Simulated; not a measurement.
**AuCl under changes of volume**

One of the cells (33.742 Å³/atom); the others are scaled copies at fixed shape and fractional positions:

```xyz
2
Lattice="3.8146 -2.2484 0.0000 3.8146 2.2484 0.0000 -3.6382 0.0000 3.9341" Properties=species:S:1:pos:R:3 pbc="T T T"
Au    3.2183    0.0000    3.9188
Cl   -1.1978    0.0000    3.7133
```

The cell comes from a database or a generator and needn't be the stable form of this composition.

```yaml
Program: an electronic-structure code
Functional: PBE
Potentials_or_basis: built-in PAW
Cutoff: "420 eV (not typed: the program's choice for these potentials)"
k_mesh: 8 × 8 × 7
Occupations: fermi-dirac, width 0.05 eV
Spin: no spin polarisation
```

```csv
volume (Å³/atom),energy over the lowest point (meV/atom),pressure (GPa),gap on the mesh (eV),largest force (eV/Å)
31.717,?,?,?,?
32.392,2.14,0.9,1.35,0.104
33.067,0.00,0.2,1.31,0.039
33.742,0.65,-0.5,1.27,0.026
34.416,3.76,-1.0,1.23,0.078
35.091,9.03,-1.5,1.20,0.127
35.766,16.21,-1.9,1.16,0.172
```

What does the run at 31.717 Å³/atom give?

Energy over the lowest point 7.45 meV/atom; pressure 1.7 GPa; gap on the mesh 1.40 eV; largest force 0.176 eV/Å.

Worked out: A Birch-Murnaghan fit of order 3 (a polynomial in V^(-2/3)) to the other rows has its minimum at 33.24 Å³/atom with B0 = V·E''(V) = 32 GPa and B' = 5.3 at fixed shape and positions, which overstates the stiffness. It gives 7.45 meV/atom at 31.717 Å³/atom, against the run's 7.45, and -dE/dV = 1.7 GPa, against 1.7. A straight line through the other rows of the gap, of slope -1.9 eV per unit of ln V, extrapolates to 1.39 eV, against the run's 1.40.

Energies are extrapolated to zero smearing.

Caveats: odd divisions of the mesh miss points on the zone boundary, where band edges often lie, so the gap on the mesh can be too wide; spin-orbit coupling is left out, which moves the levels of the heavy elements; this functional lacks dispersion, which binds the layers, so the pressure and a relaxed spacing across them are unreliable.

A mesh can miss the band edges.

Timing: 7 timed runs behind this (PBE single point; inputs of 2 atoms) needed 2.9 to 4.2 s of wall time each (median 3 s), on 2 threads of Intel Xeon 6975P-C (Granite Rapids). Launch command: `dft run input.yaml --threads 2 --pin off --max-ram 5120MiB --backend cpu --events-out ev --progress --plain --runs-dir out`. The hosts were shared, so the times are rough. The program was a development build.
